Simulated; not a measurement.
# Li2Se: response to strain

Li2Se is deformed so: equal xx and yy strain of -2 %. What stress and forces result, by LAPW, PAW and all-electron datasets made for the crystal?

Program: an electronic-structure code. Level of theory: DFT LDA, scalar-relativistic. These are calculated values, not measurements.

### Step 1. The structure to begin with

The structure is cubic, space group Fm-3m (No. 225). Conventional cell: a = 6.005 Å, b = 6.005 Å, c = 6.005 Å, α = 90.00°, β = 90.00°, γ = 90.00°. Li (site symmetry -43m) has 4 Se at 2.60 Å in its first shell of neighbours. Around Se (site symmetry m-3m) lie 8 Li at 2.60 Å.

Structure file:

```
Li Se
1.0
     0.00000    3.00250    3.00250
     3.00250    0.00000    3.00250
     3.00250    3.00250    0.00000
Li Se
2 1
Direct
  0.25000 0.25000 0.25000
  0.75000 0.75000 0.75000
  0.00000 0.00000 0.00000
```

Atoms are numbered in the order of the input: Li1, Li2, Se3.

### Step 2. After the deformation

Space group Fm-3m before, I4/mmm after.

### Step 3. All-electron LAPW

The input, input.yaml:

```yaml
crystal:
  lattice:
    - [0.0, 2.94245, 3.0025]
    - [2.94245, 0.0, 3.0025]
    - [2.94245, 2.94245, 0.0]
  atoms:
    - { symbol: Li, position: [0.25, 0.25, 0.25] }
    - { symbol: Li, position: [0.75, 0.75, 0.75] }
    - { symbol: Se, position: [0.0, 0.0, 0.0] }
kpoints:
  mp_grid: { grid: [9, 9, 9] }
  band_path:
    path:
      - [0.0, 0.0, 0.0]
      - [0.0, 0.5, 0.5]
      - [0.25, 0.75, 0.5]
      - [0.0, 0.5, 0.0]
      - [0.0, 0.0, 0.0]
      - [0.5, 0.5, 0.0]
      - [0.37005, 0.62995, 0.0]
      - [-0.37005, 0.37005, 0.0]
      - [0.0, 0.0, 0.0]
    npoints: 5
scf:
  occupations: { method: fermi_dirac, width: 0.03 }
hamiltonian:
  xc: lda
  pseudopotentials: { kind: all_electron, lapw: { basis_error: 0.001 } }
output:
  forces: true
  stress: true
  eigenvalues: true
```

Started as:

```bash
dft run input.yaml --threads 1 --pin off --max-ram 4096MiB --backend cpu --events-out ev --progress --plain --runs-dir out
```

What it wrote:

```text
LAPW: plane waves up to 6.761 Å⁻¹, error target 1.0e-3 eV per atom; small_component_spin mean_spin; Li in spheres of 1.089 Å, 3 of its electrons in bands, Dirac shells []; Se in spheres of 1.476 Å, 24 of its electrons in bands, Dirac shells []
Engine: dft
Pseudopotentials: kind: all_electron
Pseudopotential: Li, LAPW, valence charge 3, Koelling and Harmon's equation, gaussian nucleus
Pseudopotential: Se, LAPW, valence charge 24, Koelling and Harmon's equation, gaussian nucleus
Functional definition: SPW92
  exchange = slater_x
  correlation = pw_c
Crystal: 3 atoms, lattice volume = 51.991 Å³
Basis set: ecut = 174.15330282282622 eV, 283 PW (Γ), FFT grids on a1−a2, a2, a3, exchange–correlation at level 2
Bands: 19, of which v1, the nominal top of the filled ones, is band 15 counted from 1 (14 counted from 0)
Symmetry: 16 space group operations
Space group: I4/mmm (ITA 139), of the structure as read, at distance tolerance 3.7e-5 Å
k-points: 75 of 729
Non-local potential: Li, projectors of the file, none
Non-local potential: Se, projectors of the file, none
Initial density: superposition of atomic densities (chi_scale 0.1, normalization cell, long waves kept (reshape's long-wave potential 0.00 eV rms))
Initial wavefunctions: plane waves of lowest kinetic energy (no species holds an atomic orbital)
Functional: x = slater, c = lda
iter 1 solved again at ethr=1.97e-3 eV; its pass at ethr=1.00e-1 eV (dr2=5.90e-1 eV) is discarded
SCF iter   1: F=—  HF=-66447.375503 eV  |F-HF|=—  |Δ(HF+E_count)|=         —  Δρ=2.24e-2  dr2=5.90e-1  ethr=1.97e-3  ⟨swp⟩=2.0  Hψ=9353  notcnv=0
preconditioner: auto → none  [insulator: Δε(μ)=3.419 eV  Ē_g=10.862 eV  σ=0.030 eV  W_gap=1.00  n_scr=14 (ndim 8)  ℏωp=14.6 eV  f_vac=0.000  D(μ)=0.00/eV (n_scr^D=0)  ε∞_Penn≈2.8]
iter 2 solved again at ethr=1.02e-4 eV; its pass at ethr=1.97e-3 eV (dr2=3.05e-2 eV) is discarded
SCF iter   2: F=—  HF=-66447.176875 eV  |F-HF|=—  |Δ(HF+E_count)|=   1.99e-1  Δρ=5.46e-3  dr2=3.05e-2  ethr=1.02e-4  ⟨swp⟩=2.0  Hψ=7326  notcnv=0
SCF iter   3: F=—  HF=-66447.168955 eV  |F-HF|=—  |Δ(HF+E_count)|=   7.92e-3  Δρ=2.68e-3  dr2=8.20e-3  ethr=1.02e-4  ⟨swp⟩=2.0  Hψ=4241  notcnv=0
SCF iter   4: F=—  HF=-66447.167971 eV  |F-HF|=—  |Δ(HF+E_count)|=   9.84e-4  Δρ=3.90e-4  dr2=1.29e-4  ethr=2.73e-5  ⟨swp⟩=2.0  Hψ=3979  notcnv=0  defer=1
SCF iter   5: F=—  HF=-66447.167903 eV  |F-HF|=—  |Δ(HF+E_count)|=   6.79e-5  Δρ=5.14e-5  dr2=1.33e-6  ethr=4.31e-7  ⟨swp⟩=2.0  Hψ=3977  notcnv=0
SCF iter   6: F=-66447.167904 eV  HF=-66447.167904 eV  |F-HF|=4.12e-8  |Δ(HF+E_count)|=   4.16e-7  Δρ=6.40e-6  dr2=3.28e-8  ethr=4.43e-9  ⟨swp⟩=3.0  Hψ=4168  notcnv=0
SCF 1 converged in 6 iterations: F = -66447.167904 eV  dr2 = 3.28e-8
NSCF: frozen V_eff on 41 k-points
SCF converged after 6 iterations
Free energy (F): -66447.167904 eV
Harris-Foulkes:  -66447.167904 eV  (|F-HF|=4.12e-8)
Internal energy: -66447.167904 eV  (E = F + TS)
E sigma→0 (E₀):  -66447.167904 eV
Fermi energy:    5.126335 eV
--- Per-component energies (eV) ---
  E_band       = -1832.761442
  E_kinetic    = 67981.102071
  E_xc         = -2405.897901
  E_electrostatic = -132022.372074  (all electrons and nuclei)
  E_smearing   = -0.000000  (= −TS)
  E_closure    = 0.000000  (closes the sum)
  E_atoms      = -66435.014424  (free atoms, spherical and without spin; not in F)
  Σ components = -66447.167904   (vs F -66447.167904, Δ=0.00e0)
  Basis errors (estimates in eV, not in F): energy 4.0e-4 per atom: plane waves 3.7e-4 (2.1e-4 summed), levels above the bands 1.9e-91, relativity 1.1e-9, radial functions 2.6e-5, core shells 2.5e-13; eigenvalues (radial functions only) 3.9e-6; not estimated: angular momenta, meshes, grids; target (lapw.basis_error) 1.0e-3; muffin-tin radii Li 1.089 Å, Se 1.476 Å
--- Forces (eV/Å), atoms counted from 1 ---
  atom   1  Li    -0.00000000    -0.00000000     0.00000000
  atom   2  Li    -0.00000000    -0.00000000     0.00000000
  atom   3  Se    -0.00000000     0.00000000     0.00000000
  max |Σ_I F_I| component: 2.78e-17 eV/Å
--- Stress (GPa, compression-positive) ---
       -0.996064       0.000000       0.000000
        0.000000      -0.996064       0.000000
        0.000000       0.000000      -2.054656
  P = ⅓ Tr σ = -1.3489 GPa (-13.489 kbar)
--- Band table (eV; the first three rows and the last of 75) ---
  k-point 0: bands = ["-201.2762", "-141.3148", "-141.3120", "-141.3120", "-42.0781", "-42.0781", "-42.0757", "-42.0739", "-42.0709", "-39.9691", "-39.9371", "-7.8624", "3.6500", "3.7216", "3.7216", "7.0567", "9.1757", "9.1757", "9.2510"]
  k-point 1: bands = ["-201.2762", "-141.3148", "-141.3120", "-141.3120", "-42.0782", "-42.0781", "-42.0757", "-42.0739", "-42.0709", "-39.9680", "-39.9379", "-7.8220", "3.1220", "3.5891", "3.6452", "7.4755", "9.3749", "9.3958", "9.5453"]
  k-point 2: bands = ["-201.2762", "-141.3148", "-141.3120", "-141.3120", "-42.0783", "-42.0781", "-42.0757", "-42.0739", "-42.0709", "-39.9650", "-39.9404", "-7.7150", "2.0820", "3.3926", "3.4713", "8.0778", "9.7024", "9.7374", "10.3663"]
  k-point 74: bands = ["-201.2762", "-141.3148", "-141.3120", "-141.3120", "-42.0780", "-42.0779", "-42.0764", "-42.0740", "-42.0708", "-39.9583", "-39.9454", "-7.3822", "1.3140", "2.0047", "2.2767", "6.8598", "10.2124", "13.4403", "13.6698"]
```

Wall time 11 s (1 thread of Arm Neoverse V2, shared host); peak memory 0.32 GiB.

In short: pressure -1.35 GPa; gap 2.73 eV, indirect from Γ to X.

### Step 4. PAW on the default files

The input, input.yaml:

```yaml
crystal:
  lattice:
    - [0.0, 2.94245, 3.0025]
    - [2.94245, 0.0, 3.0025]
    - [2.94245, 2.94245, 0.0]
  atoms:
    - { symbol: Li, position: [0.25, 0.25, 0.25] }
    - { symbol: Li, position: [0.75, 0.75, 0.75] }
    - { symbol: Se, position: [0.0, 0.0, 0.0] }
kpoints:
  mp_grid: { grid: [9, 9, 9] }
scf:
  occupations: { method: fermi_dirac, width: 0.03 }
hamiltonian:
  xc: lda
  pseudopotentials: { kind: paw }
output:
  forces: true
  stress: true
  eigenvalues: true
  efg: { contact_densities: true }
```

Started as:

```bash
dft run input.yaml --threads 1 --pin off --max-ram 4096MiB --backend cpu --events-out ev --progress --plain --runs-dir out
```

What it wrote (excerpt; [...] marks lines left out):

```text
[...]
Pseudopotentials: kind: paw
Pseudopotential: Li, paw, valence charge 3, recommended cutoff 420 eV (normal)
Pseudopotential: Se, paw, valence charge 16, recommended cutoff 420 eV (normal)
[... 1 set-up line as earlier in the session ...]
[...]
Crystal: 3 atoms, lattice volume = 51.991 Å³
Basis set: ecut = 420 eV, 975 PW (Γ)
Bands: 15, of which v1, the nominal top of the filled ones, is band 11 counted from 1 (10 counted from 0)
[... 2 set-up lines as earlier in the session ...]
k-points: 75 of 729
[...]
SCF iter   1: F=—  HF=-5790.464736 eV  |F-HF|=—  |Δ(HF+E_count)|=         —  Δρ=5.45e-3  dr2=5.33e-3  ethr=1.77e-3  ⟨swp⟩=5.7  Hψ=5249  notcnv=0
[...]
SCF iter   6: F=-5790.454180 eV  HF=-5790.454180 eV  |F-HF|=1.95e-8  |Δ(HF+E_count)|=   1.08e-7  Δρ=2.55e-6  dr2=2.35e-9  ethr=3.43e-10  ⟨swp⟩=4.6  Hψ=4338  notcnv=0
[...]
--- Stress (GPa, compression-positive) ---
       -1.019605       0.000000       0.000000
        0.000000      -1.019605       0.000000
        0.000000       0.000000      -2.078969
  P = ⅓ Tr σ = -1.3727 GPa (-13.727 kbar)
--- PAW observables at the nuclei: V_zz in 10²¹ V/m², potentials from the cell's mean, atoms counted from 1 ---
  atom   1  Li V_zz =    -0.007114   η = 0.0000   by run symmetry: allowed
            electrostatic potential = -164.788088 V   contact ρ = 91.353787 e/Å³
  atom   2  Li V_zz =    -0.007114   η = 0.0000   by run symmetry: allowed
            electrostatic potential = -164.788088 V   contact ρ = 91.353787 e/Å³
  atom   3  Se V_zz =    +0.678718   η = 0.0000   by run symmetry: allowed
            electrostatic potential = -4706.589038 V   contact ρ = 261610.555534 e/Å³
--- Band table (eV; the first three rows and the last of 75) ---
  k-point 0: bands = ["-42.3149", "-42.3149", "-42.3123", "-42.3109", "-42.3077", "-40.1334", "-40.1013", "-8.0554", "3.4567", "3.5284", "3.5284", "6.8644", "8.9805", "8.9805", "9.0559"]
[...]
```

Wall time 3.5 s (1 thread of Arm Neoverse V2, shared host); peak memory 0.36 GiB.

This run gives: pressure -1.37 GPa; gap on the k mesh 2.82 eV (an odd mesh misses the zone boundary); Vzz Li1 -0.01 (η = 0.00), Se3 0.68 (η = 0.00) (10²¹ V/m²).

### Step 5. Datasets made for this crystal

Edit input.yaml of step 4 so:

```diff
@@ -15,3 +15,3 @@
   xc: lda
-  pseudopotentials: { kind: paw }
+  pseudopotentials: { kind: all_electron, datasets: crystal }
 output:
```

Started as:

```bash
dft run input.yaml --threads 1 --pin off --max-ram 4096MiB --backend cpu --events-out ev --progress --plain --runs-dir out
```

What it wrote (excerpt; [...] marks lines left out):

```text
[...]
[... 1 set-up line as earlier in the session ...]
Pseudopotential: Li, paw, valence charge 3, recommended cutoff 160 eV (normal), Koelling and Harmon's equation, gaussian nucleus
Pseudopotential: Se, paw, valence charge 6, recommended cutoff 160 eV (normal), Koelling and Harmon's equation, gaussian nucleus
[... 1 set-up line as earlier in the session ...]
[...]
Crystal: 3 atoms, lattice volume = 51.991 Å³
Basis set: ecut = 160 eV, 259 PW (Γ)
Bands: 8, of which v1, the nominal top of the filled ones, is band 4 counted from 1 (3 counted from 0)
[... 2 set-up lines as earlier in the session ...]
k-points: 75 of 729
[...]
SCF iter   1: F=—  HF=-66447.398839 eV  |F-HF|=—  |Δ(HF+E_count)|=         —  Δρ=2.43e-2  dr2=7.53e-1  ethr=9.66e-3  ⟨swp⟩=2.3  Hψ=3818  notcnv=0
[...]
  atom   3  Se    -0.00000000     0.00000000    -0.00000000
[...]
--- Stress (GPa, compression-positive) ---
       -0.998117       0.000000       0.000000
        0.000000      -0.998117       0.000000
        0.000000      -0.000000      -2.056324
  P = ⅓ Tr σ = -1.3509 GPa (-13.509 kbar)
  It holds what live shells' own plane waves past their cutoff add
--- PAW observables at the nuclei: V_zz in 10²¹ V/m², potentials from the cell's mean, atoms counted from 1 ---
  atom   1  Li V_zz =    -0.009560   η = 0.0000   by run symmetry: allowed
            electrostatic potential = -164.443423 V   contact ρ = 91.360532 e/Å³
  atom   2  Li V_zz =    -0.009560   η = 0.0000   by run symmetry: allowed
            electrostatic potential = -164.443423 V   contact ρ = 91.360532 e/Å³
  atom   3  Se V_zz =    +0.686298   η = 0.0000   by run symmetry: allowed
            electrostatic potential = -4703.067116 V   contact ρ = 261676.265834 e/Å³
--- Band table (eV; the first three rows and the last of 75) ---
  k-point 0: bands = ["-7.8625", "3.6499", "3.7215", "3.7215", "7.0567", "9.1757"]
[...]
```

Run time: 4 s. Hardware: 1 thread of Arm Neoverse V2, shared host; peak memory 0.38 GiB.

Result: pressure -1.35 GPa; gap on the k mesh 2.82 eV (an odd mesh misses the zone boundary); Vzz Li1 -0.01 (η = 0.00), Se3 0.69 (η = 0.00) (10²¹ V/m²).

### Step 6. Side by side

Stress (GPa, compression positive):

```tsv
method	xx	yy	zz	yz	xz	xy
LAPW	-1.00	-1.00	-2.05	0.00	0.00	0.00
PAW	-1.02	-1.02	-2.08	0.00	0.00	0.00
crystal datasets	-1.00	-1.00	-2.06	0.00	0.00	0.00
```

| method | pressure (GPa) | gap on the k mesh (eV) | Vzz Li1 (10²¹ V/m²) | Vzz Se3 (10²¹ V/m²) | SCF cycles, by the record's count |
| --- | --- | --- | --- | --- | --- |
| LAPW | -1.35 | 2.82 | – | – | 6 |
| PAW | -1.37 | 2.82 | -0.01 | 0.68 | 6 |
| crystal datasets | -1.35 | 2.82 | -0.01 | 0.69 | 7 |

### Step 7. What came out

| quantity | value |
| --- | --- |
| pressure | LAPW -1.35, PAW -1.37, crystal datasets -1.35 GPa |
| largest shear or deviatoric stress (LAPW) | 0.71 GPa |

What this shows: The largest part of the stress beyond the pressure is 0.71 GPa in size, in the zz component; the atoms are carried along and not relaxed. No run of the undeformed cell stands beside it, so pressure and stress hold what the given cell had before the change, as far as its symmetry allows. PAW: stress within 0.03 GPa of LAPW. Crystal datasets: stress within 0.01 GPa of LAPW.
